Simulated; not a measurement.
# WS2: a line through a two-coordinate scan, part 2 of 2

One line of a two-coordinate grid on WS₂ (P-6m2, No. 187; 3 atoms in the cell): amplitude of mode 7 (359 cm⁻¹) is varied, at equal normal strain along x, y and z = 0.83 %.

DFT PBEsol+D3(BJ), scalar-relativistic, plane waves, PAW.

## (8) The same system, input altered

input.yaml

```yaml
crystal:
  lattice:
    - [3.1498667446, 0.0, 0.0]
    - [-1.5749333723, 2.7278646193, 0.0]
    - [0.0, 0.0, 17.0781172923]
  atoms:
    - { symbol: W, position: [0.3307549324, 0.6615098648, 0.0] }
    - { symbol: S, position: [0.6740592623, 0.3481185245, 0.9071511715] }
    - { symbol: S, position: [0.6740592623, 0.3481185245, 0.0928488285] }
basis:
  ecutwfc: 420
kpoints:
  mp_grid: { grid: [12, 12, 2] }
hamiltonian:
  xc: pbesol
  pseudopotentials: { kind: paw, paw: { folder: soft_1 } }
  dispersion: d3bj
scf:
  occupations: { method: fixed }
  max_iter: 80
output:
  forces: true
  eigenvalues: true
  stress: true
```

Command:

```console
$ dft run input.yaml --threads 1 --pin off --max-ram 2048MiB --backend cpu --events-out ev --progress --plain --runs-dir out
```

What it wrote, shortened:

```text
Warning: <dir> the record states the generating functional pbe (its physics header spells it `PBE`), which answers neither for hamiltonian.xc's functional nor for the pbesol family's — results may be inconsistent (PPs are generated against a specific XC)
[...]
Warning: RAYON_NUM_THREADS=1 ignored (pool sized by the plan → 1); use --threads N
[...]
Pseudopotentials: kind: paw
Pseudopotential: W, paw, valence charge 14, recommended cutoff 420 eV (normal), <dir>
Pseudopotential: S, paw, valence charge 6, recommended cutoff 420 eV (normal), <dir>
Functional definition: PBEsol
[...]
Crystal: 3 atoms, lattice volume = 146.742 Å³
Basis set: ecut = 420 eV, 2841 PW (Γ), exchange–correlation on 48×48×240 points (8 copies of the dense FFT grid, shifted against one another)
Bands: 17, of which v1, the nominal top of the filled ones, is band 13 counted from 1 (12 counted from 0)
Symmetry: 4 space group operations
Space group: Amm2 (ITA 38), of the structure as read, at distance tolerance 5.3e-5 Å
k-points: 86 of 288 (time reversal used)
[...]
SCF iter   1: F=—  HF=-12031.213411 eV  |F-HF|=—  |Δ(HF+E_count)|=         —  Δρ=2.73e-2  dr2=1.28e0  ethr=3.10e-3  ⟨swp⟩=5.4  Hψ=8579  notcnv=0  defer=115
[...]
SCF iter   8: F=-12030.776162 eV  HF=-12030.776162 eV  |F-HF|=1.72e-8  |Δ(HF+E_count)|=   9.25e-8  Δρ=3.20e-6  dr2=2.35e-8  ethr=3.85e-10  ⟨swp⟩=9.3  Hψ=11972  notcnv=0
[...]
SCF converged after 8 iterations
Free energy (F): -12030.776162 eV
[...]
E sigma→0 (E₀):  -12030.776162 eV
Fermi energy:    0.339609 eV
[...]
--- Forces (eV/Å), atoms counted from 1 ---
  atom   1  W      0.00000000     1.12557105     0.00000000
  atom   2  S     -0.00000000    -0.56278563     0.41777150
  atom   3  S      0.00000000    -0.56278563    -0.41777150
[...]
--- Stress (GPa, compression-positive) ---
       -1.035875       0.000000       0.000000
        0.000000      -1.811339       0.000000
        0.000000       0.000000      -1.462299
  P = ⅓ Tr σ = -1.4365 GPa (-14.365 kbar)
--- Band table (eV; the first three rows and the last of 86) ---
  k-point 0: bands = ["-73.5733", "-37.8484", "-37.6549", "-37.6421", "-14.4897", "-12.8661", "-6.1296", "-2.4798", "-2.3597", "-1.9096", "-1.4208", "-0.9020", "0.1283", "2.9956", "3.2807", "3.5045", "3.5822"]
[...]
```

It took 7.4 s on 1 thread of AMD EPYC 9R45 (Zen 5), shared host; peak memory 0.52 GiB.

## (9) Checking the result

The program finished normally, with warnings (pseudo functional mismatch). Its log warns: «<dir> the record states the generating functional pbe (its physics header spells it `PBE`) ...»

Fixed occupations are right only where a gap separates filled from empty bands at every k-point. This system has one (1.90 eV on the mesh), so they are sound here.

The occupations need no remedy; a run with other occupations serves as a check.

```csv
run,ending,energy change,pressure (GPa),gap (eV),force (eV/Å),cycles,time
step 7,converged,0,-1.4,1.90,1.13,8,7.3 s
altered,converged,0.0 meV/atom (σ→0),-1.4,1.90,1.13,8,7.4 s
```

The changed input (smearing) leaves the energy the same to the digits printed.

## (10) The run at (0.06 Å, 0.83 %)

input.yaml

```yaml
crystal:
  lattice:
    - [3.1498667446, 0.0, 0.0]
    - [-1.5749333723, 2.7278646193, 0.0]
    - [0.0, 0.0, 17.0781172923]
  atoms:
    - { symbol: W, position: [0.3294657319, 0.6589314638, 0.0] }
    - { symbol: S, position: [0.6777555601, 0.3555111202, 0.9071511715] }
    - { symbol: S, position: [0.6777555601, 0.3555111202, 0.0928488285] }
basis:
  ecutwfc: 420
kpoints:
  mp_grid: { grid: [12, 12, 2] }
hamiltonian:
  xc: pbesol
  pseudopotentials: { kind: paw, paw: { folder: soft_1 } }
  dispersion: d3bj
scf:
  occupations: { method: gaussian, width: 0.05 }
output:
  forces: true
  stress: true
  eigenvalues: true
  write_density: true
  write_potential: true
  elf: true
  volumetric_format: npy
```

Command:

```console
$ dft run input.yaml --threads 1 --pin off --max-ram 2048MiB --backend cpu --events-out ev --progress --plain --runs-dir out
```

What it wrote, shortened:

```text
Warning: <dir> the record states the generating functional pbe (its physics header spells it `PBE`), which answers neither for hamiltonian.xc's functional nor for the pbesol family's — results may be inconsistent (PPs are generated against a specific XC)
[...]
Warning: RAYON_NUM_THREADS=1 ignored (pool sized by the plan → 1); use --threads N
[...]
[... 4 set-up lines as earlier in the session ...]
[...]
Crystal: 3 atoms, lattice volume = 146.742 Å³
Basis set: ecut = 420 eV, 2841 PW (Γ), exchange–correlation on 48×48×240 points (8 copies of the dense FFT grid, shifted against one another)
Bands: 17, of which v1, the nominal top of the filled ones, is band 13 counted from 1 (12 counted from 0)
[... 2 set-up lines as earlier in the session ...]
k-points: 86 of 288 (time reversal used)
[...]
SCF iter   1: F=—  HF=-12031.177005 eV  |F-HF|=—  |Δ(HF+E_count)|=         —  Δρ=2.74e-2  dr2=1.28e0  ethr=3.10e-3  ⟨swp⟩=11.0  Hψ=12005  notcnv=0
[...]
SCF iter   8: F=-12030.738077 eV  HF=-12030.738077 eV  |F-HF|=1.17e-8  |Δ(HF+E_count)|=   1.32e-7  Δρ=2.72e-6  dr2=1.66e-8  ethr=3.85e-10  ⟨swp⟩=11.4  Hψ=14587  notcnv=0
[...]
SCF converged after 8 iterations
Free energy (F): -12030.738077 eV
[...]
E sigma→0 (E₀):  -12030.738077 eV
Fermi energy:    1.282794 eV
[...]
--- Forces (eV/Å), atoms counted from 1 ---
  atom   1  W      0.00000000     1.67276954     0.00000000
  atom   2  S     -0.00000000    -0.83638475     0.37276576
  atom   3  S      0.00000000    -0.83638475    -0.37276576
[...]
--- Stress (GPa, compression-positive) ---
       -0.778783       0.000000       0.000000
        0.000000      -1.954487       0.000000
        0.000000       0.000000      -1.306483
  P = ⅓ Tr σ = -1.3466 GPa (-13.466 kbar)
--- Band table (eV; the first three rows and the last of 86) ---
  k-point 0: bands = ["-73.5722", "-37.8504", "-37.6578", "-37.6380", "-14.4907", "-12.8660", "-6.1307", "-2.5035", "-2.3242", "-1.9160", "-1.5434", "-0.7591", "0.1243", "2.8474", "3.2092", "3.5175", "3.7265"]
[...]
```

Wall time 9.5 s (1 thread of AMD EPYC 9R45 (Zen 5), shared host); peak memory 0.53 GiB.

Axes a, b and c in the maps are those of this run's conventional cell (a, b, c = 17.078, 3.150, 5.456 Å).

Density in a lattice plane of the grid's cell (edges 17.08 and 5.46 Å, at 0.000 of the third edge), which holds W and S.

Values in e/Å³, 6 rows by 12 columns:
```
1.17 0.19 0.02 0.00 0.00 0.00 0.00 0.00 0.00 0.00 0.02 0.19
5.13 0.21 0.01 0.00 0.00 0.00 0.00 0.00 0.00 0.00 0.01 0.21
0.83 0.63 0.06 0.00 0.00 0.00 0.00 0.00 0.00 0.00 0.06 0.63
0.24 0.36 0.21 0.00 0.00 0.00 0.00 0.00 0.00 0.00 0.21 0.36
0.26 0.71 0.07 0.00 0.00 0.00 0.00 0.00 0.00 0.00 0.07 0.71
0.20 0.09 0.01 0.00 0.00 0.00 0.00 0.00 0.00 0.00 0.01 0.09
```
Columns run along the first of these edges and rows up along the second, over one cell in 12 and 6 even steps from the bottom left corner. Atoms in the plane (fractional): W at (0.00, 0.67), S at (0.09, 0.32), S at (0.91, 0.32).

ELF in the same plane.

Values, 6 rows by 12 columns:
```
0.46 0.18 0.02 0.00 0.00 0.00 0.00 0.00 0.00 0.00 0.02 0.18
0.04 0.21 0.01 0.00 0.00 0.00 0.00 0.00 0.00 0.00 0.01 0.21
0.29 0.83 0.50 0.01 0.00 0.00 0.00 0.00 0.00 0.01 0.50 0.83
0.18 0.01 0.91 0.08 0.00 0.00 0.00 0.00 0.00 0.08 0.91 0.01
0.34 0.76 0.63 0.01 0.00 0.00 0.00 0.00 0.00 0.01 0.63 0.76
0.54 0.05 0.01 0.00 0.00 0.00 0.00 0.00 0.00 0.00 0.01 0.05
```
Columns run along the first of these edges and rows up along the second, over one cell in 12 and 6 even steps from the bottom left corner. Atoms in the plane (fractional): W at (0.00, 0.67), S at (0.09, 0.32), S at (0.91, 0.32).

Both are smooth fields of the valence electrons: close to the nuclei they are not physical.

The highest ELF values outside the cores: 0.95 beside S, off the lines to its neighbours, 1.0 Å from S; 0.87 on the S–W line, 0.8 Å from S; 0.54 between the atoms, 1.8 Å from W.

On the map this point reads 86 meV.

## (11) What came out

What follows sums up all 2 parts.

| amplitude of mode 7 (359 cm⁻¹), largest displacement in the unstrained cell (Å) | step | energy (meV) | slope (meV per Å) | pressure (GPa) | band gap on the k-mesh (eV) | largest force on an atom (eV/Å) |
| --- | --- | --- | --- | --- | --- | --- |
| −0.06 | 3 | 88 | −2361 | −1.334 | 1.829 | 1.74 |
| −0.04 | – | 49 | −1569 | −1.433 | 1.868 | 1.15 |
| −0.02 | 4 | 25 | −781 | −1.491 | 1.908 | 0.57 |
| 0.00 | 5 | 18 | 0 | −1.510 | 1.946 | 0.46 |
| 0.02 | 6 | 25 | 771 | −1.492 | 1.925 | 0.57 |
| 0.04 | 7 | 48 | 1531 | −1.437 | 1.900 | 1.13 |
| 0.06 | 10 | 86 | 2275 | −1.347 | 1.871 | 1.67 |

Energies count from the relaxed high-symmetry cell. Rows without a step come from runs not printed here or follow by symmetry. Slopes come from the forces (and the stress, where the cell changes), not from differences of energies.

```csv
run,outcome
"step 8, run with occupations.method fixed, width left out (against step 7)","converged, 8 SCF cycles"
```

What this shows: Along the line the energy is lowest at 0.00 Å, 18 meV from the zero. A fit to energies and slopes at the lowest point and its two neighbours puts the minimum at 0.000 Å, with a curvature of about 39000 meV per Å². The highest point computed, at −0.06 Å, lies 71 meV above the lowest. This is one cut through a surface in two coordinates; the map's lowest point lies off it. Spin-orbit coupling is left out, which matters for the bands of W.

These are semilocal Kohn-Sham gaps, which aren't the measured quantity. Such gaps usually fall short of the measured ones.
